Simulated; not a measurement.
# GaH4+ (triplet): correlated methods under varied settings at distance Ga1–H4 = 1.305 Å, part 2 of 2

Gaussian basis; the settings change from run to run.

## Step 7: MRCISD+Q(2,5)/STO-3G

Input file in.yaml:

```yaml
crystal:
  periodic: [false, false, false]
  atoms:
    - {symbol: Ga, position_ang: [-0.001839, 0.001835, -0.003821]}
    - {symbol: H, position_ang: [0.650665, 0.665940, 1.350048]}
    - {symbol: H, position_ang: [-0.664354, -0.652259, 1.350060]}
    - {symbol: H, position_ang: [-0.521335, 0.520068, -1.082979]}
    - {symbol: H, position_ang: [0.662257, -0.660671, -1.352828]}
basis:
  gaussian: {orbitals: STO-3G}
total_charge: 1
magnetization: {spin_polarized: false, initial_magnetization: 2}
correlation: {method: fic_mrcisd_q, electrons: all, active_space: {window: {electrons: 2, orbitals: 5}}}
```

Launch:

```sh
$ dft run in.yaml --threads 1 --pin off --events-out ev --progress --plain --max-ram 2393MiB
```

Output, cut to the lines that bear on the results:

```text
Functional definition: HF
  name "HF"
  cite "Fock, Z. Phys. 61, 126 (1930) doi:10.1007/BF01340294"
  parent pbe
[...]
231 factors; integrals over basis functions are off by at most 5.1e-5 eV
[...]
mean field -51778.94550875 eV, -1902.8411504168 hartree, gradient 1.0e-6 eV, S^2 2.000000; 18 other end points of the search recorded, 0 dependent functions left out
reference -51778.94550875 eV, -1902.8411504168 hartree; 18, 16 occupied and 4, 6 virtual orbitals, 231 factors
state -51778.94650311 eV, -1902.8411869589 hartree
contracted CI cycle   1: correlation 0.00000000 eV, 0.0000000000 hartree, residual 8.50e0 eV
contracted CI cycle   2: correlation -1.87494338 eV, -0.0689028982 hartree, residual 2.75e0 eV
contracted CI cycle   3: correlation -2.03344907 eV, -0.0747278751 hartree, residual 1.06e0 eV
contracted CI cycle   4: correlation -2.05817867 eV, -0.0756366709 hartree, residual 6.14e-1 eV
[...]
contracted CI cycle  11: correlation -2.03817697 eV, -0.0749016220 hartree, residual 7.00e-2 eV
contracted CI cycle  12: correlation -2.03825442 eV, -0.0749044685 hartree, residual 3.36e-2 eV
contracted CI cycle  13: correlation -2.03827984 eV, -0.0749054024 hartree, residual 2.30e-2 eV
contracted CI cycle  14: correlation -2.03828951 eV, -0.0749057577 hartree, residual 1.31e-2 eV
contracted CI cycle  15: correlation -2.03829270 eV, -0.0749058749 hartree, residual 6.51e-3 eV
contracted CI cycle  16: correlation -2.03829355 eV, -0.0749059065 hartree, residual 4.23e-3 eV
contracted CI cycle  17: correlation -2.03829387 eV, -0.0749059181 hartree, residual 2.49e-3 eV
state -51778.68092267 eV, -1902.8314270576 hartree; corrected -51780.91051639 eV, -1902.9133631156 hartree
state -51778.94650311 eV, -1902.8411869589 hartree; corrected -51781.21245828 eV, -1902.9244592752 hartree
WARN: 3 active orbitals are nearly empty or full. The corrections depend on them more than the energy does, and are more stable in an active space without them
Total energy: -51781.21245828 eV, -1902.9244592752 hartree
```

Wall time 1.8 s (1 thread of INTEL XEON PLATINUM 8581C at 2.30GHz, shared host).

From the report: 12 determinants; active occupations 1.00, 1.00, 0.00, 0.00, 0.00. The report marks this result as in doubt.

## Step 8: NEVPT4(SD)(6,4)/cc-pVDZ

in.yaml: that of step 7 with these lines changed.

```diff
@@ -9,5 +9,5 @@
 basis:
-  gaussian: {orbitals: STO-3G}
+  gaussian: {orbitals: cc-pVDZ, point_charges: [{charge: 0.50, position_ang: [5.454, 0.530, -0.174]}]}
 total_charge: 1
 magnetization: {spin_polarized: false, initial_magnetization: 2}
-correlation: {method: fic_mrcisd_q, electrons: all, active_space: {window: {electrons: 2, orbitals: 5}}}
+correlation: {method: fic_nevpt4_sd, electrons: outside_noble_gas, active_space: {window: {electrons: 6, orbitals: 4}}}
```

The command is unchanged.

Output:

```text
Functional definition: HF
  name "HF"
  cite "Fock, Z. Phys. 61, 126 (1930) doi:10.1007/BF01340294"
  parent pbe
  exchange = exact_x
  correlation = 0
494 factors; integrals over basis functions are off by at most 1.1e-3 eV
mean field evaluation 1: about -52380.3980 eV, gradient 8.0e0 eV
mean field evaluation 2: about -52380.4034 eV, gradient 8.0e0 eV
mean field evaluation 4: about -52380.9077 eV, gradient 7.3e-1 eV
mean field evaluation 8: about -52380.9318 eV, gradient 5.7e-2 eV
mean field evaluation 16: about -52380.9279 eV, gradient 3.1e-1 eV
mean field -52380.93196865 eV, -1924.9637447771 hartree, gradient 3.1e-6 eV, S^2 2.000000; 2 other end points of the search recorded, 0 dependent functions left out
reference -52380.93196865 eV, -1924.9637447771 hartree; 18, 16 occupied and 29, 31 virtual orbitals, 494 factors
state -52380.93196990 eV, -1924.9637448231 hartree
state -52380.93196990 eV, -1924.9637448231 hartree; corrected -52383.58127869 eV, -1925.0611051252 hartree
Total energy: -52383.58127869 eV, -1925.0611051252 hartree
```

It took 0.93 s on 1 thread of INTEL XEON PLATINUM 8581C at 2.30GHz, shared host.

From the report: 16 determinants; active occupations 2.00, 2.00, 1.00, 1.00.

## Step 9: MRCISD+Q(relaxed)(2,3)/cc-pVDZ

in.yaml: that of step 8 with these lines changed.

```diff
@@ -9,5 +9,6 @@
 basis:
-  gaussian: {orbitals: cc-pVDZ, point_charges: [{charge: 0.50, position_ang: [5.454, 0.530, -0.174]}]}
+  gaussian: {orbitals: cc-pVDZ}
 total_charge: 1
 magnetization: {spin_polarized: false, initial_magnetization: 2}
-correlation: {method: fic_nevpt4_sd, electrons: outside_noble_gas, active_space: {window: {electrons: 6, orbitals: 4}}}
+correlation: {method: fic_mrcisd_q_relaxed, electrons: outside_noble_gas, active_space: {window: {electrons: 2, orbitals: 3}}}
+scf: {lower_state_search: off}
```

Same command.

Output, cut to the lines that bear on the results:

```text
Functional definition: HF
  name "HF"
  cite "Fock, Z. Phys. 61, 126 (1930) doi:10.1007/BF01340294"
  parent pbe
[...]
494 factors; integrals over basis functions are off by at most 2.3e-3 eV
[...]
mean field -52382.25598375 eV, -1925.0124014346 hartree, gradient 6.3e-6 eV, S^2 2.000000; 0 other end points of the search recorded, 0 dependent functions left out
reference -52382.25598375 eV, -1925.0124014346 hartree; 18, 16 occupied and 29, 31 virtual orbitals, 494 factors
state -52382.25598375 eV, -1925.0124014346 hartree
contracted CI cycle   1: correlation 0.00000000 eV, 0.0000000000 hartree, residual 1.15e1 eV
contracted CI cycle   2: correlation -2.49990299 eV, -0.0918697403 hartree, residual 1.99e0 eV
contracted CI cycle   3: correlation -2.58994315 eV, -0.0951786553 hartree, residual 5.87e-1 eV
contracted CI cycle   4: correlation -2.59927270 eV, -0.0955215097 hartree, residual 2.25e-1 eV
contracted CI cycle   5: correlation -2.60071383 eV, -0.0955744704 hartree, residual 8.17e-2 eV
contracted CI cycle   6: correlation -2.60094964 eV, -0.0955831362 hartree, residual 3.56e-2 eV
contracted CI cycle   7: correlation -2.60098909 eV, -0.0955845861 hartree, residual 1.54e-2 eV
contracted CI cycle   8: correlation -2.60099540 eV, -0.0955848178 hartree, residual 5.63e-3 eV
contracted CI cycle   9: correlation -2.60099619 eV, -0.0955848471 hartree, residual 1.70e-3 eV
contracted CI cycle  10: correlation -2.60099627 eV, -0.0955848498 hartree, residual 5.13e-4 eV
state -52382.25598375 eV, -1925.0124014346 hartree; corrected -52385.04356949 eV, -1925.1148433210 hartree
WARN: 1 active orbitals are nearly empty or full. The corrections depend on them more than the energy does, and are more stable in an active space without them
Total energy: -52385.04356949 eV, -1925.1148433210 hartree
Checks for a lower state left out: stability, starts, cluster_reference, orbital_swaps, neighbouring_geometries, increment
```

Run time: 0.9 s. Hardware: 1 thread of INTEL XEON PLATINUM 8581C at 2.30GHz, shared host.

From the report: 4 determinants; active occupations 1.00, 1.00, 0.00. The report marks this result as in doubt.

## Step 10: BCCD(T) on ROHF/cc-pVDZ

in.yaml: that of step 9 with these lines changed.

```diff
@@ -12,3 +12,4 @@
 magnetization: {spin_polarized: false, initial_magnetization: 2}
-correlation: {method: fic_mrcisd_q_relaxed, electrons: outside_noble_gas, active_space: {window: {electrons: 2, orbitals: 3}}}
-scf: {lower_state_search: off}
+correlation: {method: bccd_t, electrons: valence}
+scf: {omitted_lower_state_checks: [cluster_reference]}
+output: {forces: true}
```

Same command.

Output, cut to the lines that bear on the results:

```text
Functional definition: HF
  name "HF"
  cite "Fock, Z. Phys. 61, 126 (1930) doi:10.1007/BF01340294"
  parent pbe
[...]
494 factors; integrals over basis functions are off by at most 2.3e-3 eV
[...]
mean field -52382.25598375 eV, -1925.0124014346 hartree, gradient 6.3e-6 eV, S^2 2.000000; 2 other end points of the search recorded, 0 dependent functions left out
9 core orbitals not correlated: weight in the atoms' cores, before any rotation towards them, 1.000 or more for the frozen orbitals, at most 0.000 for the correlated occupied ones
reference -52382.25598375 eV, -1925.0124014346 hartree; 9, 7 occupied and 29, 31 virtual orbitals, 494 factors
second order -2.53473088 eV of doubles, -0.17662437 eV of singles
cycle   1  -3.14284303 eV  change   -4.3e-1 eV  update   6.3e-2
[...]
cycle  14  -3.37185618 eV  change   -3.8e-7 eV  update   3.6e-7
perturbative correction -0.10366405 eV, -0.0038095834 hartree
[...]
Total energy: -52385.73150397 eV, -1925.1401244469 hartree
Atom 0 at    -0.001839     0.001835    -0.003821 Å, force     2.038012    -2.033039     6.269586 eV/Å
Atom 1 at     0.650665     0.665940     1.350048 Å, force     0.138914    -0.104175     0.104313 eV/Å
Atom 2 at    -0.664354    -0.652259     1.350060 Å, force     0.104511    -0.138661     0.104313 eV/Å
Atom 3 at    -0.521335     0.520068    -1.082979 Å, force    -2.713955     2.707355    -5.895683 eV/Å
Atom 4 at     0.662257    -0.660671    -1.352828 Å, force     0.432518    -0.431480    -0.582528 eV/Å
Dipole moment:     0.080340    -0.080147    -0.010122 e Å
Checks for a lower state left out: cluster_reference
```

Run time: 4.7 s. Hardware: 1 thread of INTEL XEON PLATINUM 8581C at 2.30GHz, shared host.

From the report: correlation -3.4755 eV; largest double amplitude 0.04.

## Step 11: All runs side by side

Where basis and cores are those of an earlier FCI/cc-pVDZ run (-52385.0148 eV), and the records show the same count of frozen orbitals and kind of state, the miss against it is given; a blank cell means that this couldn't be shown. † marks a result that the program doubts.

```csv
level,correlated,functions,energy (eV),from FCI (meV),time
"MRCISD+Q(relaxed)(4,6)/STO-3G †",valence,22,-51781.1953,,2.5 s
"NEVPT2(4,5)/cc-pVDZ",outside noble gas,47,-52384.4582,556.6,0.6 s
HF (UHF)/cc-pVDZ (beside a point charge),,47,-52379.4920,,0.54 s
"NEVPT2(2,9)/cc-pVDZ (mean of several states)",outside noble gas,47,-52377.6831,,3.4 s
CISD/STO-3G,valence,22,-51781.0193,,0.99 s
"MRCISD+Q(2,5)/STO-3G †",all,22,-51781.2125,,1.8 s
"NEVPT4(SD)(6,4)/cc-pVDZ (beside a point charge)",outside noble gas,47,-52383.5813,,0.93 s
"MRCISD+Q(relaxed)(2,3)/cc-pVDZ †",outside noble gas,47,-52385.0436,-28.7,0.9 s
BCCD(T) on ROHF/cc-pVDZ,valence,47,-52385.7315,,4.7 s
```

## Step 12: Results

The summary covers parts 1 to 2.

| quantity | value |
| --- | --- |
| runs | 9 |
| quickest | HF (UHF)/cc-pVDZ (beside a point charge), 0.54 s |
| slowest | BCCD(T) on ROHF/cc-pVDZ, 4.7 s |

**Reading.** Total energies in different bases, with other cores or another treatment of relativity can't be set against each other. «valence» and «outside noble gas» are the program's key words; the logs give how many orbitals each freezes, and for Ga to Kr the 3d shell needn't follow the word's plain sense. BCCD(T) on ROHF/cc-pVDZ took 9 times as long as HF (UHF)/cc-pVDZ (beside a point charge); the jobs differ in more than the method. Among the correlated runs with a miss given, it spans -29 to +557 meV.

Hardware used for the timed runs behind this: one thread of Intel Xeon Platinum 8581C. The machines were shared with other jobs. The program was a development build.
